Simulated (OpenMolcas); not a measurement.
**Ni³⁺ among point charges: CASSCF and CASPT2 levels and susceptibility**

How does a field of 5 point charges split the states of Ni³⁺, and what χT follows?

The numbers are computed with OpenMolcas 26.06 (state-averaged CASSCF and CASPT2, spin-orbit coupling by RASSI with atomic mean-field integrals), except any that are marked as measured or tabulated.

**1. The system**

- Species: Ni³⁺ (nickel, Z = 28, 25 electrons)
- Basis: ANO-RCC-VDZP [5s4p2d1f], 34 functions
- Scalar Hamiltonian: DKH2, point nucleus
- Inactive shells: 1s 2s 2p 3s 3p
- Active space: 7 electrons in 5 orbitals (3d)
- Some configurations of this space: 3d7
- Orbitals: optimised for each spin and parity, averaged over all roots

Outer shells as boxes (Hund's rule):

3d7
```
3d [↑↓][↑↓][↑ ][↑ ][↑ ]
```

The ion sits among 5 point charges of -2 e arranged as a trigonal bipyramid (D3h), 1.79 Å from the ion, with the axial distance 1.897 Å.

Each step is its own input file, run in one work folder so that later steps find the files of earlier ones. Labels, J, g values, rates, χT and fits are worked out afterwards by a script from the matrices that RASSI stores.

**2. GATEWAY and SEWARD: basis and integrals**

a.inp

```
&GATEWAY
Coord
1

Ni 0.0 0.0 0.0
Basis=ANO-RCC-VDZP
Group=NoSym
NoMove
AngMom=0.0 0.0 0.0
AMFI
XField
5 Angstrom 0
1.790000 0.000000 0.000000 -2.000000
-0.895000 1.550185 0.000000 -2.000000
-0.895000 -1.550185 0.000000 -2.000000
0.000000 0.000000 1.897400 -2.000000
0.000000 0.000000 -1.897400 -2.000000
&SEWARD
```

On the command line:

```
$ OMP_NUM_THREADS=1 MOLCAS_MEM=1689 MOLCAS_PROJECT=a pymolcas a.inp > a.log
```

What it wrote:

```text
Basis set label: NI.ANO-RCC...5S4P2D1F.

      Electronic valence basis set:
      ------------------
      Associated Effective Charge  28.000000 au
      Associated Actual Charge     28.000000 au
      Nuclear Model: Point charge

      Shell  nPrim  nBasis  Cartesian Spherical Contaminant
         s      21       5        X
         p      15       4        X
         d      10       2                 X
         f       6       1                 X
                  Relativistic Douglas-Kroll-Hess integrals:
                    - DKH order of Hamiltonian: 2
                    - DKH order of Properties : 0
                  Atomic mean-field integrals
```

**3. CASSCF: quartets, 10 roots**

a.inp

```
&RASSCF
FileOrb=start.orb
Symmetry=1
Spin=4
nActEl=7 0 0
Inactive=9
Ras2=5
CIRoot=10 10 1
SDav=10
CIMx=300
Iter=120 100
PrWF=0.3
OrbListing=Nothing
MaxOrb=0
>>> COPY $Project.JobIph JOB001
```

start.orb holds the contracted functions of the basis, ordered by shell, or the orbitals of the step before.

What it wrote:

```text
Wave function specifications:
      -----------------------------

      Number of closed shell electrons          18
      Number of electrons in active shells       7
      Max number of holes in RAS1 space          0
      Max nr of electrons in RAS3 space          0
      Number of inactive orbitals                9
      Number of active orbitals                  5
      Number of secondary orbitals              20
      Spin quantum number                      1.5
      State symmetry                             1
Orbital specifications:
      -----------------------

      Symmetry species                           1
                                                 a
      Frozen orbitals                            0
      Inactive orbitals                          9
      Active orbitals                            5
      RAS1 orbitals                              0
      RAS2 orbitals                              5
      RAS3 orbitals                              0
      Secondary orbitals                        20
      Deleted orbitals                           0
      Number of basis functions                 34
      Number of CSFs                            10
      Number of root(s) required                10
      Iter CI   SX   CI       RASSCF       Energy    max ROT     max BLB   max BLB  Level Ln srch  Step   QN
          iter iter root      energy       change     param      element    value   shift minimum  type update
 Nr of preliminary CI iterations:   1
      Total energies have been shifted. Add                -1000.00 au
        1   1    7    0  -525.20847757    0.00E+00  -1.67E-01*  12  25 1  6.69E-01*  0.00   0.00    SX    NO
        2   1    9    0  -525.51339620   -3.05E-01* -7.04E-02    7  20 1  4.28E-01*  0.36   0.00    SX    NO
        3   1    8    0  -525.57594201   -6.25E-02* -4.61E-02    9  22 1 -1.82E-01*  0.06   0.00    SX    NO
        4   1    8    0  -525.58795684   -1.20E-02* -3.20E-02    7  20 1  1.35E-01*  0.24   0.00    SX    NO
        5   1    8    0  -525.59541043   -7.45E-03* -1.22E-02    9  22 1 -8.97E-02*  0.12   0.61    QN   YES
        6   1    7    0  -525.60089906   -5.49E-03*  3.88E-04    9  22 1 -3.06E-03*  0.16   1.02    QN   YES
        7   1    6    0  -525.60090325   -4.19E-06*  1.24E-04    9  22 1 -2.14E-04*  0.17   1.09    QN   YES
        8   1    5    0  -525.60090335   -9.25E-08*  2.58E-05   10  21 1  4.14E-05   0.17   1.17    QN   YES
        9   1    3    0  -525.60090335   -3.67E-09  -1.00E-06    8  21 1  8.72E-06   0.17   1.05    QN   YES
      Convergence after  9 iterations
       10   1    3    0  -525.60090335   -3.18E-11  -1.00E-06    8  21 1  1.03E-06   0.17   1.05    QN   YES
      Natural orbitals and occupation numbers for root  1
      sym 1:   1.816314   1.816314   1.000000   1.183686   1.183686
      Natural orbitals and occupation numbers for root  2
      sym 1:   1.500000   1.500000   1.000000   1.500000   1.500000
      Natural orbitals and occupation numbers for root  3
      sym 1:   1.500000   1.500000   1.000000   1.500000   1.500000
::    RASSCF root number  1 Total energy:  -1525.63877418
::    RASSCF root number  2 Total energy:  -1525.63724110
::    RASSCF root number  3 Total energy:  -1525.63722723
::    RASSCF root number  4 Total energy:  -1525.63098796
::    RASSCF root number  5 Total energy:  -1525.63098795
::    RASSCF root number  6 Total energy:  -1525.61708346
::    RASSCF root number  7 Total energy:  -1525.61708345
::    RASSCF root number  8 Total energy:  -1525.54028433
::    RASSCF root number  9 Total energy:  -1525.52968192
::    RASSCF root number 10 Total energy:  -1525.52968192
```

**4. CASSCF: doublets, 40 roots**

a.inp

```
&RASSCF
FileOrb=start.orb
Symmetry=1
Spin=2
nActEl=7 0 0
Inactive=9
Ras2=5
CIRoot=40 40 1
SDav=40
CIMx=300
Iter=120 100
PrWF=0.3
OrbListing=Nothing
MaxOrb=0
>>> COPY $Project.JobIph JOB002
```

On the command line:

```
$ OMP_NUM_THREADS=1 MOLCAS_MEM=1689 MOLCAS_PROJECT=a pymolcas a.inp > a.log
```

What it wrote:

```text
Wave function specifications:
      -----------------------------

      Number of closed shell electrons          18
      Number of electrons in active shells       7
      Max number of holes in RAS1 space          0
      Max nr of electrons in RAS3 space          0
      Number of inactive orbitals                9
      Number of active orbitals                  5
      Number of secondary orbitals              20
      Spin quantum number                      0.5
      State symmetry                             1
Orbital specifications:
      -----------------------

      Symmetry species                           1
                                                 a
      Frozen orbitals                            0
      Inactive orbitals                          9
      Active orbitals                            5
      RAS1 orbitals                              0
      RAS2 orbitals                              5
      RAS3 orbitals                              0
      Secondary orbitals                        20
      Deleted orbitals                           0
      Number of basis functions                 34
      Number of CSFs                            40
      Number of root(s) required                40
      Iter CI   SX   CI       RASSCF       Energy    max ROT     max BLB   max BLB  Level Ln srch  Step   QN
          iter iter root      energy       change     param      element    value   shift minimum  type update
 Nr of preliminary CI iterations:   1
      Total energies have been shifted. Add                -1000.00 au
        1   1    7    0  -525.46189942    0.00E+00   5.48E-03   14  27 1 -1.68E-02*  0.16   0.00    SX    NO
        2   1    8    0  -525.46217551   -2.76E-04* -2.69E-03    7  20 1 -1.59E-02*  0.14   0.00    SX    NO
        3   1    7    0  -525.46223736   -6.19E-05* -2.16E-03    7  20 1  8.63E-03*  0.15   0.00    SX    NO
        4   1    7    0  -525.46226728   -2.99E-05* -1.50E-03    8  21 1 -6.66E-03*  0.15   0.00    SX    NO
        5   1    7    0  -525.46228224   -1.50E-05* -6.25E-04    8  21 1  4.69E-03*  0.15   0.58    LS   YES
        6   1    5    0  -525.46229815   -1.59E-05*  9.56E-06    9  22 1 -4.18E-05   0.15   1.00    QN   YES
        7   1    4    0  -525.46229815   -2.53E-09   3.11E-06    9  22 1 -1.05E-05   0.15   1.23    QN   YES
      Convergence after  7 iterations
        8   1    4    0  -525.46229815   -1.11E-10   3.11E-06   14  20 1 -5.02E-07   0.15   1.23    QN   YES
      Natural orbitals and occupation numbers for root  1
      sym 1:   1.789162   1.787055   0.546446   1.710038   1.167299
      Natural orbitals and occupation numbers for root  2
      sym 1:   1.787055   1.789162   0.546441   1.167310   1.710033
      Natural orbitals and occupation numbers for root  3
      sym 1:   1.497847   1.387794   1.519137   1.109317   1.485905
::    RASSCF root number  1 Total energy:  -1525.54153962
::    RASSCF root number  2 Total energy:  -1525.54153962
::    RASSCF root number  3 Total energy:  -1525.53559867
::    RASSCF root number  4 Total energy:  -1525.53559867
::    RASSCF root number  5 Total energy:  -1525.53527839
::    RASSCF root number  6 Total energy:  -1525.53517260
::    RASSCF root number  7 Total energy:  -1525.53427251
::    RASSCF root number  8 Total energy:  -1525.53349551
::    RASSCF root number  9 Total energy:  -1525.53349551
::    RASSCF root number 10 Total energy:  -1525.50964745
::    RASSCF root number 11 Total energy:  -1525.50964745
::    RASSCF root number 12 Total energy:  -1525.50773752
::    RASSCF root number 13 Total energy:  -1525.50528689
::    RASSCF root number 14 Total energy:  -1525.50523225
::    RASSCF root number 15 Total energy:  -1525.50158028
::    RASSCF root number 16 Total energy:  -1525.50158028
::    RASSCF root number 17 Total energy:  -1525.49882269
::    RASSCF root number 18 Total energy:  -1525.49882269
::    RASSCF root number 19 Total energy:  -1525.49499710
::    RASSCF root number 20 Total energy:  -1525.49499710
::    RASSCF root number 21 Total energy:  -1525.49422133
::    RASSCF root number 22 Total energy:  -1525.49099049
::    RASSCF root number 23 Total energy:  -1525.49099049
::    RASSCF root number 24 Total energy:  -1525.48879580
::    RASSCF root number 25 Total energy:  -1525.48860221
::    RASSCF root number 26 Total energy:  -1525.48860221
::    RASSCF root number 27 Total energy:  -1525.48600919
::    RASSCF root number 28 Total energy:  -1525.48600919
::    RASSCF root number 29 Total energy:  -1525.40819868
::    RASSCF root number 30 Total energy:  -1525.40710069
```

**5. RASSI: spin-orbit coupling between the states**

a.inp

```
&RASSI
NrOfJobIphs=2 10 40
1 2 3 4 5 6 7 8 9 10
1 2 3 4 5 6 7 8 9 10 11 12 13 14 15 16 17 18 19 20 21 22 23 24 25 26 27
28 29 30 31 32 33 34 35 36 37 38 39 40
IphNames
JOB001
JOB002
EJob
SpinOrbit
DIPRint=1.0
SOCoupling=1000.0
Subsets=2
Property=9
'ANGMOM' 1 'ANGMOM' 2 'ANGMOM' 3 'MLTPL  1' 1 'MLTPL  1' 2 'MLTPL  1' 3
'AMFI' 1 'AMFI' 2 'AMFI' 3
SOProperty=3
'ANGMOM' 1 'ANGMOM' 2 'ANGMOM' 3
```

On the command line:

```
$ OMP_NUM_THREADS=1 MOLCAS_MEM=1689 MOLCAS_PROJECT=a pymolcas a.inp > a.log
```

What it wrote:

```text
SPIN-FREE ENERGIES:
  (Shifted by EMIN (a.u.) =      -1525.6387741821)

 SF State       Relative EMIN(au)   Rel lowest level(eV)    D:o, cm**(-1)      L_eff

     1             0.0000000000        0.0000000000              0.0000         3.0
     2             0.0015330830        0.0417173133            336.4728         3.0
     3             0.0015469551        0.0420947916            339.5174         3.0
     4             0.0077862253        0.2118739847           1708.8789         3.0
     5             0.0077862272        0.2118740344           1708.8793         3.0
     6             0.0216907240        0.5902346677           4760.5636         3.0
     7             0.0216907298        0.5902348256           4760.5649         3.0
    11             0.0972345628        2.6458872446          21340.5198         4.0
    12             0.0972345659        2.6458873282          21340.5205         4.0
     8             0.0984898533        2.6800454388          21616.0242         1.0
    13             0.1031755077        2.8075485910          22644.4065         4.0
    14             0.1031755088        2.8075486212          22644.4068         4.0
    15             0.1034957970        2.8162641059          22714.7019         4.0
    16             0.1036015833        2.8191426986          22737.9193         4.0
    17             0.1045016763        2.8436354770          22935.4669         3.9
    18             0.1052786704        2.8647785650          23105.9974         4.1
    19             0.1052786704        2.8647785650          23105.9974         4.1
     9             0.1090922614        2.9685516618          23942.9839         1.0
    10             0.1090922657        2.9685517797          23942.9848         1.0
    20             0.1291267278        3.5137172640          28340.0410         3.3
    21             0.1291267302        3.5137173297          28340.0415         3.3
    22             0.1310366625        3.5656892369          28759.2232         3.7
    23             0.1334872901        3.6323742096          29297.0738         5.0
    24             0.1335419303        3.6338610452          29309.0659         5.0
    25             0.1371938989        3.7332361725          30110.5804         4.8
    26             0.1371939009        3.7332362286          30110.5808         4.8
    27             0.1399514909        3.8082740739          30715.8019         4.9
    28             0.1399514909        3.8082740739          30715.8019         4.9
    29             0.1437770829        3.9123737374          31555.4223         3.5
    30             0.1437770839        3.9123737625          31555.4225         3.5
    31             0.1445528521        3.9334834918          31725.6839         3.3
    32             0.1477836924        4.0213991338          32434.7714         5.0
    33             0.1477836924        4.0213991338          32434.7714         5.0
    34             0.1499783871        4.0811198199          32916.4512         2.1
    35             0.1501719730        4.0863875593          32958.9384         2.3
    36             0.1501719735        4.0863875745          32958.9385         2.3
    37             0.1527649884        4.1569471040          33528.0395         2.3
    38             0.1527649892        4.1569471249          33528.0397         2.3
    39             0.2305755031        6.2742790727          50605.4735         3.0
    40             0.2316734906        6.3041568358          50846.4539         3.0
Eigenvalues of complex Hamiltonian:
   -----------------------------------
  (Shifted by EMIN (a.u.) =      -1525.6387741821)

 SO State       Relative EMIN(au)   Rel lowest level(eV)    D:o, cm**(-1)     J-value

     1            -0.0040145366        0.0000000000              0.0000         1.7
     2            -0.0040145366        0.0000000000              0.0000         1.7
     3            -0.0028670796        0.0312238939            251.8377         4.3
     4            -0.0028670796        0.0312238939            251.8377         4.3
     5            -0.0017461013        0.0617272673            497.8640         3.8
     6            -0.0017461013        0.0617272673            497.8640         3.8
     7            -0.0007476095        0.0888976134            717.0076         2.3
     8            -0.0007476095        0.0888976134            717.0076         2.3
     9             0.0024926143        0.1770685959           1428.1545         2.6
    10             0.0024926143        0.1770685959           1428.1545         2.6
    11             0.0052668056        0.2525581865           2037.0191         3.2
    12             0.0052668056        0.2525581865           2037.0191         3.2
    13             0.0059586333        0.2713837766           2188.8578         2.3
    14             0.0059586333        0.2713837766           2188.8578         2.3
    15             0.0078432379        0.3226664811           2602.4807         2.8
    16             0.0078432379        0.3226664811           2602.4807         2.8
    17             0.0084040820        0.3379278276           2725.5717         3.3
    18             0.0084040820        0.3379278276           2725.5717         3.3
    19             0.0110439200        0.4097614768           3304.9492         2.3
    20             0.0110439200        0.4097614768           3304.9492         2.3
    21             0.0182648994        0.6062543382           4889.7710         2.4
    22             0.0182648994        0.6062543382           4889.7710         2.4
    23             0.0214234174        0.6922019906           5582.9856         2.3
    24             0.0214234174        0.6922019906           5582.9856         2.3
    25             0.0238049635        0.7570071611           6105.6745         2.3
    26             0.0238049635        0.7570071611           6105.6745         2.3
    27             0.0255434857        0.8043147616           6487.2360         2.3
    28             0.0255434857        0.8043147616           6487.2360         2.3
    29             0.0941336645        2.6707486083          21541.0402         3.7
    30             0.0941336645        2.6707486083          21541.0402         3.7
    31             0.0973877122        2.7592957584          22255.2212         1.6
    32             0.0973877122        2.7592957584          22255.2212         1.6
    33             0.0977106718        2.7680839352          22326.1026         2.1
    34             0.0977106718        2.7680839352          22326.1026         2.1
    35             0.0987263985        2.7957232686          22549.0289         4.1
    36             0.0987263985        2.7957232686          22549.0289         4.1
    37             0.0998749572        2.8269771423          22801.1084         3.1
    38             0.0998749572        2.8269771423          22801.1084         3.1
    39             0.1020339428        2.8857261332          23274.9509         3.4
    40             0.1020339428        2.8857261332          23274.9509         3.4
    41             0.1024788669        2.8978331350          23372.6005         4.4
Weights of the five most important spin-orbit-free states for each spin-orbit state.

 SO State  Total energy (au)           Spin-free states, spin, and weights
 -------------------------------------------------------------------------------------------------------
    1        -0.004015       2 1.5  0.4994    3 1.5  0.4980   18 0.5  0.0012   19 0.5  0.0012   27 0.5  0.0001
    2        -0.004015       2 1.5  0.4994    3 1.5  0.4980   18 0.5  0.0012   19 0.5  0.0012   27 0.5  0.0001
    3        -0.002867       1 1.5  0.8082    4 1.5  0.0937    5 1.5  0.0937   17 0.5  0.0018    6 1.5  0.0009
    4        -0.002867       1 1.5  0.8082    4 1.5  0.0937    5 1.5  0.0937   17 0.5  0.0018    6 1.5  0.0009
    5        -0.001746       1 1.5  0.8309    5 1.5  0.0810    4 1.5  0.0810    6 1.5  0.0023    7 1.5  0.0023
    6        -0.001746       1 1.5  0.8309    5 1.5  0.0810    4 1.5  0.0810    6 1.5  0.0023    7 1.5  0.0023
    7        -0.000748       2 1.5  0.4914    3 1.5  0.4874    6 1.5  0.0097    7 1.5  0.0097   15 0.5  0.0004
    8        -0.000748       2 1.5  0.4914    3 1.5  0.4874    6 1.5  0.0097    7 1.5  0.0097   15 0.5  0.0004
    9         0.002493       3 1.5  0.4561    2 1.5  0.4523    4 1.5  0.0250    5 1.5  0.0250    6 1.5  0.0197
   10         0.002493       3 1.5  0.4561    2 1.5  0.4523    4 1.5  0.0250    5 1.5  0.0250    6 1.5  0.0197
   11         0.005267       4 1.5  0.4530    5 1.5  0.4530    3 1.5  0.0333    2 1.5  0.0332    6 1.5  0.0127
   12         0.005267       4 1.5  0.4530    5 1.5  0.4530    3 1.5  0.0333    2 1.5  0.0332    6 1.5  0.0127
```

These steps took 11 s in all on 1 thread of Arm Neoverse V1, shared host.

States without spin-orbit coupling:

```csv
state,degeneracy,E (cm-1),free-ion L (%)
4A2,1,0,F (100)
4A1,1,336,F (100)
4A2,1,340,F (100)
4E,2,1709,F (99)
4E,2,4761,F (100)
2E,2,21341,G (83)
4A2,1,21616,P (100)
2E,2,22644,G (94)
2A2,1,22715,G (98)
2A1,1,22738,G (98)
2A1,1,22935,G (96)
2E,2,23106,G (90)
4E,2,23943,P (99)
2E,2,28340,P (50)
2A2,1,28759,H (56)
2A1,1,29297,H (98)
2A2,1,29309,H (98)
2E,2,30111,H (85)
2E,2,30716,H (90)
2E,2,31555,P (48)
2A2,1,31726,P (56)
2E,2,32435,H (100)
2A1,1,32916,D (96)
2E,2,32959,D (91)
```

With spin-orbit coupling:

```csv
E (cm-1),Degeneracy,Label,2S+1,g
0.0,2,E3/2,4,0.00 0.00 11.99
251.8,2,E1/2,4,1.89 6.09 6.09
497.9,2,E3/2,4,0.00 0.00 5.65
717.0,2,E1/2,4,0.02 0.02 8.03
1428,2,E1/2,4,0.02 0.02 4.27
2037,2,E1/2,4,0.00 0.00 7.68
2189,2,E3/2,4,0.00 0.00 0.48
2602,2,E3/2,4,0.00 0.00 3.78
2726,2,E1/2,4,1.15 4.36 4.36
3305,2,E1/2,4,2.33 2.33 2.90
4890,2,E1/2,4,0.00 0.00 9.95
5583,2,E1/2,4,0.00 0.00 6.02
6106,2,E3/2,4,0.00 0.00 2.05
6487,2,E1/2,4,0.05 0.05 1.94
21541,2,E1/2,2,0.04 0.04 5.92
22255,2,E3/2,4,0.00 0.00 5.83
22326,2,E1/2,4,1.98 4.29 4.29
22549,2,E3/2,2,0.00 0.00 2.64
22801,2,E1/2,2,0.02 0.02 7.63
23275,2,E3/2,2,0.00 0.00 3.45
23373,2,E1/2,2,1.14 5.33 5.33
23662,2,E3/2,2,0.00 0.00 9.95
24138,2,E1/2,2,0.10 0.10 4.07
24165,2,E1/2,2,0.83 3.28 3.28
```

The table of states holds 24 of 33 computed; the rest, higher up, is left out. Labels of spin-orbit levels are those of the rotation subgroup (D3 for D3h). Principal g values are given for doublets only; a zero marks a field direction without first-order Zeeman splitting.

Powder χT (cm³ K/mol): 4.50 at 2 K, 4.50 at 5 K, 4.51 at 10 K, 4.53 at 20 K, 4.58 at 50 K, 4.64 at 100 K, 4.67 at 150 K, 4.69 at 200 K, 4.69 at 250 K, 4.69 at 300 K.

Orbitals of the lowest block (energies include the constant potential of the surroundings):

| shell | space | energy (hartree) | mean occupation | ⟨r²⟩ (bohr²) |
| --- | --- | --- | --- | --- |
| 1s | inactive | -307.3292 | 2.000 | 0.00389 |
| 2s | inactive | -37.2072 | 2.000 | 0.0700 |
| 2p | inactive | -31.6684 | 6.000 | 0.0567 |
| 3s | inactive | -3.5942 | 2.000 | 0.629 |
| 3p | inactive | -1.8857 | 6.000 | 0.701 |
| 3d | RAS2 |  | 7.000 | 1.09 |

[end of part 1 of 2]
